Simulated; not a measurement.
# GaH2O (doublet): PBE, BLYP, r2SCAN, B97M-V, PBE0, B3LYP, wB97M-V, B2PLYP over vertical spin and charge gaps, def2-QZVPP

How well do these functionals follow the top wave-function level for GaH2O (doublet) over vertical spin and charge gaps?

Computed with an electronic-structure code, Gaussian basis. Level: def2-QZVPP, all electrons in the functionals, frozen cores in the correlation of double hybrids and RPA.

To be run: PBE, BLYP, r2SCAN, B97M-V, PBE0, B3LYP, wB97M-V, B2PLYP, at charge 0, doublet; charge 0, quartet; charge 1, singlet; charge 1, triplet (not every functional at every point).

8 further runs of the same task are left out: 1 that didn't finish, 7 set aside as unsound or not needed.

**1. What is computed**

The geometry is a PBE0/def2-TZVP stationary point (not a proven minimum). No spin-orbit coupling is included. The filled d shell of Ga may be among the frozen orbitals whatever the setting's name suggests.

4 atoms, charge 0, spin multiplicity 2.

Atoms are counted from 1 here; the program's logs count them from 0.

Bond lengths: O1–Ga2 1.795 Å, Ga2–H3 1.556 Å, Ga2–H4 1.556 Å. Angles: O1–Ga2–H3 114.9°, O1–Ga2–H4 114.9°, H3–Ga2–H4 130.2°.

No dispersion term is added; B97M-V, wB97M-V hold VV10 nonlocal correlation. B3LYP takes the VWN-RPA correlation.

The geometry shown and the zero of energy belong to the point charge 0, doublet. The yardstick, RCCSD(T), and other wave-function levels (R restricted, U unrestricted, valence and pair active spaces) come from earlier runs.

**2. PBE, charge 0, doublet**

in.yaml reads:

```yaml
crystal:
  periodic: [false, false, false]
  atoms:
    - {symbol: O, position_ang: [0.000000, 0.000000, 1.482333]}
    - {symbol: Ga, position_ang: [0.000000, 0.000000, -0.312174]}
    - {symbol: H, position_ang: [0.000000, -1.411154, -0.967676]}
    - {symbol: H, position_ang: [0.000000, 1.411154, -0.967676]}
basis:
  gaussian: {orbitals: "def2-QZVPP.json"}
magnetization: {spin_polarized: true, initial_magnetization: 1}
hamiltonian: {xc: {name: PBE}}
output: {orbitals: {seedname: orbitals}}
```

On the command line:

```
> dft run in.yaml --threads 1 --pin off --events-out ev --progress --plain --max-ram 2393MiB
```

The log of the run:

```text
Functional definition: PBE
  name "PBE"
  cite "Perdew, Burke & Ernzerhof, Phys. Rev. Lett. 77, 3865 (1996) doi:10.1103/PhysRevLett.77.3865"
  parent pbe
  parameter kappa = 0.804
  parameter beta = 0.06672455060314922
  exchange = pbe_x(kappa = kappa, mu = beta*pi^2/3)
  correlation = pbe_c(beta = beta)
819 factors; their error is unknown
mean field evaluation 1: about -54435.0611 eV, gradient 6.0e1 eV
mean field evaluation 2: about -54221.9436 eV, gradient 1.5e2 eV
mean field evaluation 4: about -54443.0138 eV, gradient 3.7e1 eV
mean field evaluation 8: about -54447.7178 eV, gradient 3.4e-1 eV
mean field evaluation 16: about -54447.7125 eV, gradient 4.5e-5 eV
mean field evaluation 32: about -54447.3757 eV, gradient 2.4e0 eV
mean field -54447.71254183 eV, -2000.9165299272 hartree, gradient 1.3e-5 eV, S^2 0.754733; 4 other end points of the search recorded, 0 dependent functions left out
reference -54447.71258801 eV, -2000.9165316241 hartree; 21, 20 occupied and 185, 186 virtual orbitals, 819 factors
Total energy: -54447.71258801 eV, -2000.9165316241 hartree
```

It took 12 s on 1 thread of Arm Neoverse V2, shared host; peak memory 0.38 GiB.

From the report: ⟨S²⟩ of the determinant 0.755 (pure doublet: 0.75).

**3. PBE, charge 1, singlet**

Changes to in.yaml since step 2:

```diff
@@ -9,3 +9,4 @@
   gaussian: {orbitals: "def2-QZVPP.json"}
-magnetization: {spin_polarized: true, initial_magnetization: 1}
+total_charge: 1
+magnetization: {spin_polarized: true, initial_magnetization: 0}
 hamiltonian: {xc: {name: PBE}}
```

The command is unchanged.

The log of the run, cut to the lines that bear on the results:

```text
Functional definition: PBE
  name "PBE"
  cite "Perdew, Burke & Ernzerhof, Phys. Rev. Lett. 77, 3865 (1996) doi:10.1103/PhysRevLett.77.3865"
  parent pbe
[...]
819 factors; their error is unknown
[...]
mean field -54436.65725722 eV, -2000.5102557113 hartree, gradient 9.4e-6 eV, S^2 0.841913; 26 other end points of the search recorded, 0 dependent functions left out
reference -54436.65729392 eV, -2000.5102570600 hartree; 20, 20 occupied and 186, 186 virtual orbitals, 819 factors
Total energy: -54436.65729392 eV, -2000.5102570600 hartree
```

Run time: 82 s. Hardware: 1 thread of Arm Neoverse V2, shared host; peak memory 0.5 GiB.

From the report: ⟨S²⟩ of the determinant 0.842 (pure singlet: 0.00). The determinant of PBE (⟨S²⟩ 0.84) is far from a pure spin state, so its energy mixes those of several spin states; that is harmless only where they are near-degenerate.

From charge 0, doublet: +1066.7 kJ/mol.

**4. PBE, charge 1, triplet**

Changes to in.yaml since step 3:

```diff
@@ -10,3 +10,3 @@
 total_charge: 1
-magnetization: {spin_polarized: true, initial_magnetization: 0}
+magnetization: {spin_polarized: true, initial_magnetization: 2}
 hamiltonian: {xc: {name: PBE}}
```

Launched as before.

The log of the run, cut to the lines that bear on the results:

```text
Functional definition: PBE
  name "PBE"
  cite "Perdew, Burke & Ernzerhof, Phys. Rev. Lett. 77, 3865 (1996) doi:10.1103/PhysRevLett.77.3865"
  parent pbe
[...]
819 factors; their error is unknown
[...]
mean field -54436.88620023 eV, -2000.5186692117 hartree, gradient 2.7e-5 eV, S^2 2.007557; 12 other end points of the search recorded, 0 dependent functions left out
reference -54436.88623752 eV, -2000.5186705821 hartree; 21, 19 occupied and 185, 187 virtual orbitals, 819 factors
Total energy: -54436.88623752 eV, -2000.5186705821 hartree
```

Wall time 37 s (1 thread of Arm Neoverse V2, shared host); peak memory 0.44 GiB.

From the report: ⟨S²⟩ of the determinant 2.008 (pure triplet: 2.00).

From charge 0, doublet: +1044.6 kJ/mol.

**5. BLYP, charge 0, doublet**

Changes to in.yaml since step 4:

```diff
@@ -9,5 +9,3 @@
   gaussian: {orbitals: "def2-QZVPP.json"}
-total_charge: 1
-magnetization: {spin_polarized: true, initial_magnetization: 2}
-hamiltonian: {xc: {name: PBE}}
-output: {orbitals: {seedname: orbitals}}
+magnetization: {spin_polarized: true, initial_magnetization: 1}
+hamiltonian: {xc: {name: BLYP}}
```

The command is unchanged.

The log of the run:

```text
Functional definition: BLYP
  name "BLYP"
  cite "Becke, Phys. Rev. A 38, 3098 (1988) doi:10.1103/PhysRevA.38.3098"
  cite "Lee, Yang & Parr, Phys. Rev. B 37, 785 (1988) doi:10.1103/PhysRevB.37.785"
  parameter beta = 0.0042
  parameter a = 0.04918
  parameter b = 0.132
  parameter c = 0.2533
  parameter d = 0.349
  exchange = b88_x(beta = beta)
  correlation = lyp_c(a = a, b = b, c = c, d = d)
819 factors; their error is unknown
mean field evaluation 1: about -54445.9793 eV, gradient 6.3e1 eV
mean field evaluation 2: about -54224.9667 eV, gradient 1.6e2 eV
mean field evaluation 4: about -54453.4799 eV, gradient 4.1e1 eV
mean field evaluation 8: about -54459.6804 eV, gradient 4.0e-1 eV
mean field evaluation 16: about -54459.6749 eV, gradient 1.5e-4 eV
mean field evaluation 32: about -54459.0600 eV, gradient 1.1e0 eV
mean field -54459.67491805 eV, -2001.3561391447 hartree, gradient 4.2e-5 eV, S^2 0.754737; 4 other end points of the search recorded, 0 dependent functions left out
reference -54459.67523563 eV, -2001.3561508155 hartree; 21, 20 occupied and 185, 186 virtual orbitals, 819 factors
Total energy: -54459.67523563 eV, -2001.3561508155 hartree
```

Run time: 13 s. Hardware: 1 thread of Arm Neoverse V2, shared host; peak memory 0.39 GiB.

From the report: ⟨S²⟩ of the determinant 0.755 (pure doublet: 0.75).

**6. BLYP, charge 1, singlet**

Changes to in.yaml since step 5:

```diff
@@ -9,3 +9,4 @@
   gaussian: {orbitals: "def2-QZVPP.json"}
-magnetization: {spin_polarized: true, initial_magnetization: 1}
+total_charge: 1
+magnetization: {spin_polarized: true, initial_magnetization: 0}
 hamiltonian: {xc: {name: BLYP}}
```

Launched as before.

The log of the run, cut to the lines that bear on the results:

```text
Functional definition: BLYP
  name "BLYP"
  cite "Becke, Phys. Rev. A 38, 3098 (1988) doi:10.1103/PhysRevA.38.3098"
  cite "Lee, Yang & Parr, Phys. Rev. B 37, 785 (1988) doi:10.1103/PhysRevB.37.785"
[...]
819 factors; their error is unknown
[...]
mean field -54448.69365985 eV, -2000.9525853493 hartree, gradient 6.3e-6 eV, S^2 0.833495; 25 other end points of the search recorded, 0 dependent functions left out
reference -54448.69393911 eV, -2000.9525956121 hartree; 20, 20 occupied and 186, 186 virtual orbitals, 819 factors
Total energy: -54448.69393911 eV, -2000.9525956121 hartree
```

It took 87 s on 1 thread of Arm Neoverse V2, shared host; peak memory 0.5 GiB.

From the report: ⟨S²⟩ of the determinant 0.833 (pure singlet: 0.00). The determinant of BLYP (⟨S²⟩ 0.83) is far from a pure spin state, so its energy mixes those of several spin states; that is harmless only where they are near-degenerate.

From charge 0, doublet: +1059.5 kJ/mol.

**7. BLYP, charge 1, triplet**

Changes to in.yaml since step 6:

```diff
@@ -10,3 +10,3 @@
 total_charge: 1
-magnetization: {spin_polarized: true, initial_magnetization: 0}
+magnetization: {spin_polarized: true, initial_magnetization: 2}
 hamiltonian: {xc: {name: BLYP}}
```

Launched as before.

The log of the run, cut to the lines that bear on the results:

```text
Functional definition: BLYP
  name "BLYP"
  cite "Becke, Phys. Rev. A 38, 3098 (1988) doi:10.1103/PhysRevA.38.3098"
  cite "Lee, Yang & Parr, Phys. Rev. B 37, 785 (1988) doi:10.1103/PhysRevB.37.785"
[...]
819 factors; their error is unknown
[...]
mean field -54448.90467132 eV, -2000.9603398778 hartree, gradient 1.1e-5 eV, S^2 2.008558; 12 other end points of the search recorded, 0 dependent functions left out
reference -54448.90495207 eV, -2000.9603501952 hartree; 21, 19 occupied and 185, 187 virtual orbitals, 819 factors
Total energy: -54448.90495207 eV, -2000.9603501952 hartree
```

Run time: 39 s. Hardware: 1 thread of Arm Neoverse V2, shared host; peak memory 0.44 GiB.

From the report: ⟨S²⟩ of the determinant 2.009 (pure triplet: 2.00).

From charge 0, doublet: +1039.2 kJ/mol.

**8. r2SCAN, charge 0, doublet**

Changes to in.yaml since step 7:

```diff
@@ -9,4 +9,3 @@
   gaussian: {orbitals: "def2-QZVPP.json"}
-total_charge: 1
-magnetization: {spin_polarized: true, initial_magnetization: 2}
-hamiltonian: {xc: {name: BLYP}}
+magnetization: {spin_polarized: true, initial_magnetization: 1}
+hamiltonian: {xc: {name: r2SCAN}}
```

Same command.

The log of the run:

```text
Functional definition: r2SCAN
  name "r2SCAN"
  cite "Furness, Kaplan, Ning, Perdew & Sun, J. Phys. Chem. Lett. 11, 8208 (2020) doi:10.1021/acs.jpclett.0c02405"
  cite "Furness, Kaplan, Ning, Perdew & Sun, J. Phys. Chem. Lett. 11, 9248 (2020) doi:10.1021/acs.jpclett.0c03077"
  parent r2scan
  parameter k0 = 0.174
  parameter k1 = 0.065
  parameter a1 = 4.9479
  exchange = r2scan_x(k0 = k0, k1 = k1, a1 = a1)
  correlation = r2scan_c
819 factors; their error is unknown
mean field evaluation 1: about -54444.7424 eV, gradient 5.5e1 eV
mean field evaluation 2: about -54251.5965 eV, gradient 1.4e2 eV
mean field evaluation 4: about -54452.7980 eV, gradient 3.3e1 eV
mean field evaluation 8: about -54456.5938 eV, gradient 2.8e-1 eV
mean field evaluation 16: about -54456.5869 eV, gradient 1.6e-4 eV
mean field -54456.58693598 eV, -2001.2426578968 hartree, gradient 2.0e-5 eV, S^2 0.757400; 1 other end points of the search recorded, 0 dependent functions left out
reference -54456.58695310 eV, -2001.2426585260 hartree; 21, 20 occupied and 185, 186 virtual orbitals, 819 factors
Total energy: -54456.58695310 eV, -2001.2426585260 hartree
```

It took 13 s on 1 thread of Arm Neoverse V2, shared host; peak memory 0.27 GiB.

From the report: ⟨S²⟩ of the determinant 0.757 (pure doublet: 0.75).

**9. r2SCAN, charge 1, singlet**

Changes to in.yaml since step 8:

```diff
@@ -9,3 +9,4 @@
   gaussian: {orbitals: "def2-QZVPP.json"}
-magnetization: {spin_polarized: true, initial_magnetization: 1}
+total_charge: 1
+magnetization: {spin_polarized: true, initial_magnetization: 0}
 hamiltonian: {xc: {name: r2SCAN}}
```

The command is unchanged.

The log of the run, cut to the lines that bear on the results:

```text
Functional definition: r2SCAN
  name "r2SCAN"
  cite "Furness, Kaplan, Ning, Perdew & Sun, J. Phys. Chem. Lett. 11, 8208 (2020) doi:10.1021/acs.jpclett.0c02405"
  cite "Furness, Kaplan, Ning, Perdew & Sun, J. Phys. Chem. Lett. 11, 9248 (2020) doi:10.1021/acs.jpclett.0c03077"
  parent r2scan
[...]
819 factors; their error is unknown
[...]
mean field -54445.37942774 eV, -2000.8307895658 hartree, gradient 6.9e-6 eV, S^2 0.967761; 18 other end points of the search recorded, 0 dependent functions left out
reference -54445.37944049 eV, -2000.8307900344 hartree; 20, 20 occupied and 186, 186 virtual orbitals, 819 factors
Total energy: -54445.37944049 eV, -2000.8307900344 hartree
```

It took 2.9 min on 1 thread of Arm Neoverse V2, shared host; peak memory 0.54 GiB.

From the report: ⟨S²⟩ of the determinant 0.968 (pure singlet: 0.00). The determinant of r2SCAN (⟨S²⟩ 0.97) is far from a pure spin state, so its energy mixes those of several spin states; that is harmless only where they are near-degenerate.

From charge 0, doublet: +1081.4 kJ/mol.

**10. r2SCAN, charge 1, triplet**

Changes to in.yaml since step 9:

```diff
@@ -10,3 +10,3 @@
 total_charge: 1
-magnetization: {spin_polarized: true, initial_magnetization: 0}
+magnetization: {spin_polarized: true, initial_magnetization: 2}
 hamiltonian: {xc: {name: r2SCAN}}
```

Same command.

The log of the run, cut to the lines that bear on the results:

```text
Functional definition: r2SCAN
  name "r2SCAN"
  cite "Furness, Kaplan, Ning, Perdew & Sun, J. Phys. Chem. Lett. 11, 8208 (2020) doi:10.1021/acs.jpclett.0c02405"
  cite "Furness, Kaplan, Ning, Perdew & Sun, J. Phys. Chem. Lett. 11, 9248 (2020) doi:10.1021/acs.jpclett.0c03077"
  parent r2scan
[...]
819 factors; their error is unknown
[...]
mean field -54445.70542249 eV, -2000.8427696518 hartree, gradient 3.7e-5 eV, S^2 2.016228; 4 other end points of the search recorded, 0 dependent functions left out
reference -54445.70543561 eV, -2000.8427701342 hartree; 21, 19 occupied and 185, 187 virtual orbitals, 819 factors
Total energy: -54445.70543561 eV, -2000.8427701342 hartree
```

Run time: 47 s. Hardware: 1 thread of Arm Neoverse V2, shared host; peak memory 0.47 GiB.

From the report: ⟨S²⟩ of the determinant 2.016 (pure triplet: 2.00).

From charge 0, doublet: +1049.9 kJ/mol.

**11. B97M-V, charge 0, doublet**

Changes to in.yaml since step 10:

```diff
@@ -9,4 +9,3 @@
   gaussian: {orbitals: "def2-QZVPP.json"}
-total_charge: 1
-magnetization: {spin_polarized: true, initial_magnetization: 2}
-hamiltonian: {xc: {name: r2SCAN}}
+magnetization: {spin_polarized: true, initial_magnetization: 1}
+hamiltonian: {xc: {name: B97M-V}}
```

Same command.

The log of the run, cut to the lines that bear on the results:

```text
Functional definition: B97M-V
  name "B97M-V"
  cite "Mardirossian & Head-Gordon, J. Chem. Phys. 142, 074111 (2015) doi:10.1063/1.4907719"
  cite "Becke, J. Chem. Phys. 107, 8554 (1997) doi:10.1063/1.475007"
  cite "Vydrov & Van Voorhis, J. Chem. Phys. 133, 244103 (2010) doi:10.1063/1.3521275"
  # Of w^i u^j: cxij and so on, Table III.
[...]
  gx(w, u) = cx00 + cx01*u + cx02*u^2 + (cx10 + cx11*u)*w
  gss(w, u) = css00 + css02*u^2 + css10*w + (css32*w^3 + css42*w^4)*u^2
  gos(w, u) = cos00 + cos01*u + cos03*u^3 + cos10*w + cos32*w^3*u^2
[...]
      + integral(e_c_pw_mod_opposite_spin*gos(b97_w_opposite, b97_u_opposite)) + vv10(b, c)
819 factors; their error is unknown
[...]
mean field -54447.26342882 eV, -2000.9000253284 hartree, gradient 1.9e-5 eV, S^2 0.757084; 1 other end points of the search recorded, 0 dependent functions left out
reference -54447.26349301 eV, -2000.9000276874 hartree; 21, 20 occupied and 185, 186 virtual orbitals, 819 factors
Total energy: -54447.26349301 eV, -2000.9000276874 hartree
```

It took 19 s on 1 thread of Arm Neoverse V2, shared host; peak memory 0.33 GiB.

From the report: ⟨S²⟩ of the determinant 0.757 (pure doublet: 0.75).

**12. B97M-V, charge 1, singlet**

Changes to in.yaml since step 11:

```diff
@@ -9,3 +9,4 @@
   gaussian: {orbitals: "def2-QZVPP.json"}
-magnetization: {spin_polarized: true, initial_magnetization: 1}
+total_charge: 1
+magnetization: {spin_polarized: true, initial_magnetization: 0}
 hamiltonian: {xc: {name: B97M-V}}
```

The command is unchanged.

The log of the run, cut to the lines that bear on the results:

```text
Functional definition: B97M-V
  name "B97M-V"
  cite "Mardirossian & Head-Gordon, J. Chem. Phys. 142, 074111 (2015) doi:10.1063/1.4907719"
  cite "Becke, J. Chem. Phys. 107, 8554 (1997) doi:10.1063/1.475007"
  cite "Vydrov & Van Voorhis, J. Chem. Phys. 133, 244103 (2010) doi:10.1063/1.3521275"
  # Of w^i u^j: cxij and so on, Table III.
[...]
  gx(w, u) = cx00 + cx01*u + cx02*u^2 + (cx10 + cx11*u)*w
  gss(w, u) = css00 + css02*u^2 + css10*w + (css32*w^3 + css42*w^4)*u^2
  gos(w, u) = cos00 + cos01*u + cos03*u^3 + cos10*w + cos32*w^3*u^2
[...]
      + integral(e_c_pw_mod_opposite_spin*gos(b97_w_opposite, b97_u_opposite)) + vv10(b, c)
819 factors; their error is unknown
[...]
mean field -54435.85813082 eV, -2000.4808883579 hartree, gradient 8.2e-6 eV, S^2 0.917963; 21 other end points of the search recorded, 0 dependent functions left out
reference -54435.85818364 eV, -2000.4808902990 hartree; 20, 20 occupied and 186, 186 virtual orbitals, 819 factors
Total energy: -54435.85818364 eV, -2000.4808902990 hartree
```

Wall time 4.8 min (1 thread of Arm Neoverse V2, shared host); peak memory 0.63 GiB.

From the report: ⟨S²⟩ of the determinant 0.918 (pure singlet: 0.00). The determinant of B97M-V (⟨S²⟩ 0.92) is far from a pure spin state, so its energy mixes those of several spin states; that is harmless only where they are near-degenerate.

From charge 0, doublet: +1100.4 kJ/mol.

**13. B97M-V, charge 1, triplet**

Changes to in.yaml since step 12:

```diff
@@ -10,3 +10,3 @@
 total_charge: 1
-magnetization: {spin_polarized: true, initial_magnetization: 0}
+magnetization: {spin_polarized: true, initial_magnetization: 2}
 hamiltonian: {xc: {name: B97M-V}}
```

Same command.

The log of the run, cut to the lines that bear on the results:

```text
Functional definition: B97M-V
  name "B97M-V"
  cite "Mardirossian & Head-Gordon, J. Chem. Phys. 142, 074111 (2015) doi:10.1063/1.4907719"
  cite "Becke, J. Chem. Phys. 107, 8554 (1997) doi:10.1063/1.475007"
  cite "Vydrov & Van Voorhis, J. Chem. Phys. 133, 244103 (2010) doi:10.1063/1.3521275"
  # Of w^i u^j: cxij and so on, Table III.
[...]
  gx(w, u) = cx00 + cx01*u + cx02*u^2 + (cx10 + cx11*u)*w
  gss(w, u) = css00 + css02*u^2 + css10*w + (css32*w^3 + css42*w^4)*u^2
  gos(w, u) = cos00 + cos01*u + cos03*u^3 + cos10*w + cos32*w^3*u^2
[...]
      + integral(e_c_pw_mod_opposite_spin*gos(b97_w_opposite, b97_u_opposite)) + vv10(b, c)
819 factors; their error is unknown
[...]
mean field -54436.24639179 eV, -2000.4951566853 hartree, gradient 2.9e-5 eV, S^2 2.010511; 4 other end points of the search recorded, 0 dependent functions left out
reference -54436.24644597 eV, -2000.4951586764 hartree; 21, 19 occupied and 185, 187 virtual orbitals, 819 factors
Total energy: -54436.24644597 eV, -2000.4951586764 hartree
```

Wall time 53 s (1 thread of Arm Neoverse V2, shared host); peak memory 0.49 GiB.

From the report: ⟨S²⟩ of the determinant 2.011 (pure triplet: 2.00).

From charge 0, doublet: +1063.0 kJ/mol.

**14. PBE0, charge 0, doublet**

Changes to in.yaml since step 13:

```diff
@@ -9,4 +9,4 @@
   gaussian: {orbitals: "def2-QZVPP.json"}
-total_charge: 1
-magnetization: {spin_polarized: true, initial_magnetization: 2}
-hamiltonian: {xc: {name: B97M-V}}
+magnetization: {spin_polarized: true, initial_magnetization: 1}
+hamiltonian: {xc: {name: PBE0}}
+output: {orbitals: {seedname: orbitals}}
```

The command is unchanged.

The log of the run:

```text
Functional definition: PBE0
  name "PBE0"
  cite "Adamo & Barone, J. Chem. Phys. 110, 6158 (1999) doi:10.1063/1.478522"
  cite "Perdew, Burke & Ernzerhof, Phys. Rev. Lett. 77, 3865 (1996) doi:10.1103/PhysRevLett.77.3865"
  parent pbe
  parameter a = 0.25
  parameter kappa = 0.804
  parameter beta = 0.06672455060314922
  exchange = (1 - a)*pbe_x(kappa = kappa, mu = beta*pi^2/3) + a*exact_x
  correlation = pbe_c(beta = beta)
886 factors; their error is unknown
mean field evaluation 1: about -54436.6919 eV, gradient 5.2e1 eV
mean field evaluation 2: about -54268.8237 eV, gradient 1.4e2 eV
mean field evaluation 4: about -54447.2683 eV, gradient 2.1e1 eV
mean field evaluation 8: about -54448.5105 eV, gradient 1.7e-1 eV
mean field evaluation 16: about -54448.6635 eV, gradient 3.8e-4 eV
mean field -54448.66350912 eV, -2000.9514773305 hartree, gradient 1.1e-5 eV, S^2 0.755524; 2 other end points of the search recorded, 0 dependent functions left out
reference -54448.66354289 eV, -2000.9514785716 hartree; 21, 20 occupied and 185, 186 virtual orbitals, 886 factors
Total energy: -54448.66354289 eV, -2000.9514785716 hartree
```

Wall time 18 s (1 thread of Arm Neoverse V2, shared host); peak memory 0.63 GiB.

From the report: ⟨S²⟩ of the determinant 0.756 (pure doublet: 0.75).

**15. PBE0, charge 1, singlet**

Changes to in.yaml since step 14:

```diff
@@ -9,3 +9,4 @@
   gaussian: {orbitals: "def2-QZVPP.json"}
-magnetization: {spin_polarized: true, initial_magnetization: 1}
+total_charge: 1
+magnetization: {spin_polarized: true, initial_magnetization: 0}
 hamiltonian: {xc: {name: PBE0}}
```

The command is unchanged.

The log of the run, cut to the lines that bear on the results:

```text
Functional definition: PBE0
  name "PBE0"
  cite "Adamo & Barone, J. Chem. Phys. 110, 6158 (1999) doi:10.1063/1.478522"
  cite "Perdew, Burke & Ernzerhof, Phys. Rev. Lett. 77, 3865 (1996) doi:10.1103/PhysRevLett.77.3865"
  parent pbe
[...]
886 factors; their error is unknown
[...]
mean field -54437.31442543 eV, -2000.5344061977 hartree, gradient 7.2e-6 eV, S^2 0.995833; 8 other end points of the search recorded, 0 dependent functions left out
reference -54437.31445249 eV, -2000.5344071921 hartree; 20, 20 occupied and 186, 186 virtual orbitals, 886 factors
Total energy: -54437.31445249 eV, -2000.5344071921 hartree
```

Run time: 58 s. Hardware: 1 thread of Arm Neoverse V2, shared host; peak memory 0.66 GiB.

From the report: ⟨S²⟩ of the determinant 0.996 (pure singlet: 0.00). The determinant of PBE0 (⟨S²⟩ 1.00) is far from a pure spin state, so its energy mixes those of several spin states; that is harmless only where they are near-degenerate.

From charge 0, doublet: +1095.0 kJ/mol.

(Part 1 of 2 ends here.)
